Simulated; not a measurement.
# C3H12ClN3Sn: one molecule under many settings, part 2 of 2

Gaussian basis; the settings change from run to run. The steps go on from the part before.

## Step 8: HSE06/def2-mTZVPP

Options: D3(BJ) with three-body dispersion.

File in.yaml:

```yaml
crystal:
  periodic: [false, false, false]
  atoms:
    - {symbol: C, position_ang: [-2.667761, 0.741256, -0.572694]}
    - {symbol: N, position_ang: [-1.752869, -0.167839, -1.242344]}
    - {symbol: Sn, position_ang: [0.109393, -0.406300, -0.515229]}
    - {symbol: Cl, position_ang: [0.734190, -2.522170, -1.299544]}
    - {symbol: N, position_ang: [0.501630, -0.464706, 1.452922]}
    - {symbol: C, position_ang: [0.052710, -1.571785, 2.276948]}
    - {symbol: N, position_ang: [1.170209, 1.145024, -1.183782]}
    - {symbol: C, position_ang: [2.596718, 1.247248, -0.928117]}
    - {symbol: H, position_ang: [-2.179070, 1.706353, -0.413740]}
    - {symbol: H, position_ang: [-3.036394, 0.392159, 0.401971]}
    - {symbol: H, position_ang: [-3.538183, 0.931478, -1.208560]}
    - {symbol: H, position_ang: [-2.188490, -1.053581, -1.461021]}
    - {symbol: H, position_ang: [0.376790, 0.430043, 1.905746]}
    - {symbol: H, position_ang: [0.245528, -2.514144, 1.759167]}
    - {symbol: H, position_ang: [0.621766, -1.600440, 3.211695]}
    - {symbol: H, position_ang: [-1.014966, -1.546383, 2.534541]}
    - {symbol: H, position_ang: [0.927837, 1.406973, -2.129031]}
    - {symbol: H, position_ang: [2.924848, 2.287238, -1.026108]}
    - {symbol: H, position_ang: [3.215887, 0.632620, -1.593697]}
    - {symbol: H, position_ang: [2.808630, 0.936455, 0.097173]}
basis:
  gaussian: {orbitals: def2-mTZVPP}
hamiltonian: {xc: {name: HSE06}, dispersion: d3bjatm}
output: {forces: true}
```

Started as:

```bash
$ dft run in.yaml --threads 4 --pin off --events-out ev --progress --plain --max-ram 66560MiB --backend cpu
```

The log of the run:

```text
Functional definition: HSE06
  name "HSE06"
  cite "Heyd, Scuseria & Ernzerhof, J. Chem. Phys. 118, 8207 (2003) doi:10.1063/1.1564060"
  cite "Krukau, Vydrov, Izmaylov & Scuseria, J. Chem. Phys. 125, 224106 (2006) doi:10.1063/1.2404663"
  cite "Heyd & Scuseria, J. Chem. Phys. 120, 7274 (2004) doi:10.1063/1.1668634"
  cite "Ernzerhof & Perdew, J. Chem. Phys. 109, 3313 (1998) doi:10.1063/1.476928"
  cite "Perdew, Burke & Ernzerhof, Phys. Rev. Lett. 77, 3865 (1996) doi:10.1103/PhysRevLett.77.3865"
  parent pbe
  parameter a = 0.25
  parameter omega = 0.11/bohr
  # The whole range is PBE's own exchange, as in plane waves. The composition of these papers is wPBEh.
  exchange = pbe_x - a*pbe_x_sr(omega) + a*exact_x_sr(omega)
  correlation = pbe_c
2423 factors; integrals over basis functions are off by at most 1.2e-3 eV
158 factors; integrals over basis functions are off by at most 2.3e-7 eV
mean field evaluation 1: about -26099.6588 eV, gradient 1.0e2 eV
mean field evaluation 2: about -26060.0345 eV, gradient 1.6e2 eV
mean field evaluation 4: about -26120.5076 eV, gradient 1.1e1 eV
mean field evaluation 8: about -26121.1035 eV, gradient 1.4e0 eV
mean field evaluation 16: about -26121.1084 eV, gradient 1.2e-3 eV
mean field -26121.10840641 eV, -959.9330284123 hartree, gradient 6.5e-5 eV, S^2 0.000000; 0 other end points of the search recorded, 0 dependent functions left out
the calculation of the forces begins
reference -26121.10846072 eV, -959.9330304083 hartree; 45, 45 occupied and 207, 207 virtual orbitals, 2423 factors
Total energy: -26121.50240555 eV, -959.9475076137 hartree
Atom 0 at    -2.667761     0.741256    -0.572694 Å, force    -0.030810     0.016232     0.069456 eV/Å
Atom 1 at    -1.752869    -0.167839    -1.242344 Å, force    -0.160059     0.042065    -0.203600 eV/Å
Atom 2 at     0.109393    -0.406300    -0.515229 Å, force    -0.058595     0.045147     0.057585 eV/Å
Atom 3 at     0.734190    -2.522170    -1.299544 Å, force     0.063560    -0.245991    -0.086292 eV/Å
Atom 4 at     0.501630    -0.464706     1.452922 Å, force     0.162211    -0.022556     0.191796 eV/Å
Atom 5 at     0.052710    -1.571785     2.276948 Å, force    -0.059248    -0.030420     0.025328 eV/Å
Atom 6 at     1.170209     1.145024    -1.183782 Å, force     0.062788     0.231432    -0.016841 eV/Å
Atom 7 at     2.596718     1.247248    -0.928117 Å, force     0.061840    -0.025900    -0.012975 eV/Å
Atom 8 at    -2.179070     1.706353    -0.413740 Å, force     0.007746     0.017288    -0.002840 eV/Å
Atom 9 at    -3.036394     0.392159     0.401971 Å, force     0.000361    -0.010418     0.005602 eV/Å
Atom 10 at    -3.538183     0.931478    -1.208560 Å, force    -0.014319    -0.000336    -0.023302 eV/Å
Atom 11 at    -2.188490    -1.053581    -1.461021 Å, force    -0.028781    -0.043178     0.021628 eV/Å
Atom 12 at     0.376790     0.430043     1.905746 Å, force    -0.033573     0.035802     0.012913 eV/Å
Atom 13 at     0.245528    -2.514144     1.759167 Å, force     0.011669    -0.020990    -0.012007 eV/Å
Atom 14 at     0.621766    -1.600440     3.211695 Å, force     0.017661     0.004426     0.017740 eV/Å
Atom 15 at    -1.014966    -1.546383     2.534541 Å, force    -0.011361     0.005741     0.001112 eV/Å
Atom 16 at     0.927837     1.406973    -2.129031 Å, force     0.004143    -0.010775    -0.052808 eV/Å
Atom 17 at     2.924848     2.287238    -1.026108 Å, force    -0.001867     0.024997    -0.002453 eV/Å
Atom 18 at     3.215887     0.632620    -1.593697 Å, force     0.003808    -0.009597    -0.013208 eV/Å
Atom 19 at     2.808630     0.936455     0.097173 Å, force     0.002824    -0.002966     0.023165 eV/Å
Dipole moment:    -0.262033     0.394790     0.260855 e Å
```

It took 9 s on 4 threads of AMD EPYC 7R13, shared host; peak memory 1.1 GiB.

Largest force 0.268 eV/Å, dipole 2.60 D.

## Step 9: LC-wPBE/def2-TZVPD

Options: finite nuclei, relativity set to none, the search for lower states set to full.

in.yaml, as its differences from that of step 8:

```diff
@@ -24,4 +24,5 @@
 basis:
-  gaussian: {orbitals: def2-mTZVPP}
-hamiltonian: {xc: {name: HSE06}, dispersion: d3bjatm}
+  gaussian: {orbitals: def2-TZVPD, nuclear_model: gaussian}
+hamiltonian: {xc: {name: LC-wPBE}, pseudopotentials: {relativity: none}}
+scf: {lower_state_search: full}
 output: {forces: true}
```

Started as:

```bash
$ dft run in.yaml --threads 4 --pin off --events-out ev --progress --plain --max-ram 66560MiB --backend cuda --devices 0, --max-vram 37GiB
```

The log of the run, shortened:

```text
Functional definition: LC-wPBE
  name "LC-wPBE"
  cite "Vydrov & Scuseria, J. Chem. Phys. 125, 234109 (2006) doi:10.1063/1.2409292"
  cite "Heyd & Scuseria, J. Chem. Phys. 120, 7274 (2004) doi:10.1063/1.1668634"
  cite "Ernzerhof & Perdew, J. Chem. Phys. 109, 3313 (1998) doi:10.1063/1.476928"
  cite "Perdew, Burke & Ernzerhof, Phys. Rev. Lett. 77, 3865 (1996) doi:10.1103/PhysRevLett.77.3865"
  parent pbe
[...]
2355 factors; their error is unknown
1135 factors; integrals over basis functions are off by at most 3.8e-5 eV
[...]
mean field -26128.69529002 eV, -960.2118412423 hartree, gradient 6.7e-5 eV, S^2 0.000000; 0 other end points of the search recorded, 0 dependent functions left out
[...]
reference -26128.69529003 eV, -960.2118412428 hartree; 45, 45 occupied and 387, 387 virtual orbitals, 2355 factors
Total energy: -26128.69529003 eV, -960.2118412428 hartree
[...]
Atom 10 at    -3.538183     0.931478    -1.208560 Å, force     0.052556    -0.003867     0.044055 eV/Å
Atom 11 at    -2.188490    -1.053581    -1.461021 Å, force     0.003072     0.053797    -0.034685 eV/Å
Atom 12 at     0.376790     0.430043     1.905746 Å, force     0.051730    -0.034605    -0.009517 eV/Å
Atom 13 at     0.245528    -2.514144     1.759167 Å, force    -0.005305     0.033089     0.035800 eV/Å
Atom 14 at     0.621766    -1.600440     3.211695 Å, force    -0.038511    -0.008482    -0.054946 eV/Å
Atom 15 at    -1.014966    -1.546383     2.534541 Å, force     0.070462     0.027852    -0.033646 eV/Å
Atom 16 at     0.927837     1.406973    -2.129031 Å, force     0.000276     0.031967     0.048435 eV/Å
Atom 17 at     2.924848     2.287238    -1.026108 Å, force    -0.011211    -0.066701     0.012676 eV/Å
Atom 18 at     3.215887     0.632620    -1.593697 Å, force    -0.065219     0.028824     0.026280 eV/Å
Atom 19 at     2.808630     0.936455     0.097173 Å, force     0.002979     0.021381    -0.041713 eV/Å
Dipole moment:    -0.274919     0.373733     0.258444 e Å
```

It took 5.5 s on 1 × H100 (card shared with other runs) with 4 threads of AMD EPYC 7R13, shared host; peak host memory 1 GiB.

Largest force 0.425 eV/Å, dipole 2.55 D.

## Step 10: r2SCANh/def2-TZVPD

in.yaml, as its differences from that of step 9:

```diff
@@ -24,5 +24,4 @@
 basis:
-  gaussian: {orbitals: def2-TZVPD, nuclear_model: gaussian}
-hamiltonian: {xc: {name: LC-wPBE}, pseudopotentials: {relativity: none}}
-scf: {lower_state_search: full}
+  gaussian: {orbitals: def2-TZVPD}
+hamiltonian: {xc: {name: r2SCANh}}
 output: {forces: true}
```

The command is unchanged.

The log of the run, shortened:

```text
Functional definition: r2SCANh
  name "r2SCANh"
  cite "Bursch, Neugebauer, Ehlert & Grimme, J. Chem. Phys. 156, 134105 (2022) doi:10.1063/5.0086040"
  cite "Furness, Kaplan, Ning, Perdew & Sun, J. Phys. Chem. Lett. 11, 8208 (2020) doi:10.1021/acs.jpclett.0c02405"
  cite "Furness, Kaplan, Ning, Perdew & Sun, J. Phys. Chem. Lett. 11, 9248 (2020) doi:10.1021/acs.jpclett.0c03077"
  parent r2scan
[...]
2360 factors; their error is unknown
[...]
mean field -26131.79819436 eV, -960.3258708737 hartree, gradient 5.2e-5 eV, S^2 0.000000; 0 other end points of the search recorded, 0 dependent functions left out
[...]
reference -26131.79821884 eV, -960.3258717733 hartree; 45, 45 occupied and 387, 387 virtual orbitals, 2360 factors
Total energy: -26131.79821884 eV, -960.3258717733 hartree
Atom 0 at    -2.667761     0.741256    -0.572694 Å, force    -0.119692     0.124798     0.080759 eV/Å
[...]
Atom 10 at    -3.538183     0.931478    -1.208560 Å, force     0.043398    -0.012970     0.032264 eV/Å
Atom 11 at    -2.188490    -1.053581    -1.461021 Å, force    -0.004015     0.001892     0.010690 eV/Å
Atom 12 at     0.376790     0.430043     1.905746 Å, force    -0.003719     0.002448     0.003117 eV/Å
Atom 13 at     0.245528    -2.514144     1.759167 Å, force    -0.008312     0.057476     0.024216 eV/Å
Atom 14 at     0.621766    -1.600440     3.211695 Å, force    -0.030585     0.005502    -0.046185 eV/Å
Atom 15 at    -1.014966    -1.546383     2.534541 Å, force     0.049896     0.000967    -0.010502 eV/Å
Atom 16 at     0.927837     1.406973    -2.129031 Å, force     0.007139    -0.004409    -0.001371 eV/Å
Atom 17 at     2.924848     2.287238    -1.026108 Å, force    -0.017395    -0.054033     0.001892 eV/Å
Atom 18 at     3.215887     0.632620    -1.593697 Å, force    -0.031322     0.029148     0.026076 eV/Å
Atom 19 at     2.808630     0.936455     0.097173 Å, force    -0.017836     0.018358    -0.057195 eV/Å
Dipole moment:    -0.258438     0.391714     0.247545 e Å
```

It took 5 s on 1 × H100 (card shared with other runs) with 4 threads of AMD EPYC 7R13, shared host; peak host memory 1 GiB.

Largest force 0.196 eV/Å, dipole 2.55 D.

## Step 11: All runs side by side

```tsv
level	charge	multiplicity	geometry	functions	energy (eV)	time
r2SCAN0/STO-3G	0	1	relaxed	78	-182397.529	1.4 s
PBE0-DH/def2-mTZVP	1	2	relaxed	208	-26109.113	48 s
wB97M-V/def2-SVPD	0	1	relaxed	275	-26117.333	4.7 s
B3LYP5/x2c-TZVPPall	0	3	relaxed	456	-188407.994	49 s
B3LYP/def2-TZVP	0	1	shaken, point charge	345	-26119.083	3.8 s
PBE-QIDH/STO-3G	0	1	shaken	78	-182353.133	4.9 s
HSE06/def2-mTZVPP	0	1	relaxed	252	-26121.502	9 s
LC-wPBE/def2-TZVPD	0	1	relaxed	432	-26128.695	5.5 s
r2SCANh/def2-TZVPD	0	1	relaxed	432	-26131.798	5 s
```

## Step 12: Results

This closing draws on all 2 parts.

| quantity | value |
| --- | --- |
| runs | 9 |
| quickest | r2SCAN0/STO-3G, 1.4 s |
| slowest | B3LYP5/x2c-TZVPPall, 49 s |
| spread of total energies, same state and geometry | 156280.2 eV |
| dipole, same state and geometry | 2.55 to 2.60 D |

What this shows: B3LYP5/x2c-TZVPPall took 36 times as long as r2SCAN0/STO-3G. The jobs differ in tasks and options as well as level. The totals spread over 156280 eV; they can't be compared across methods or bases. At the PBE0-D4/def2-TZVP geometry and in the same state, the sound runs without point charges leave forces up to 0.43 eV/Å (LC-wPBE/def2-TZVPD). At that geometry and state the dipole changes by 2 % between the lowest and highest value.
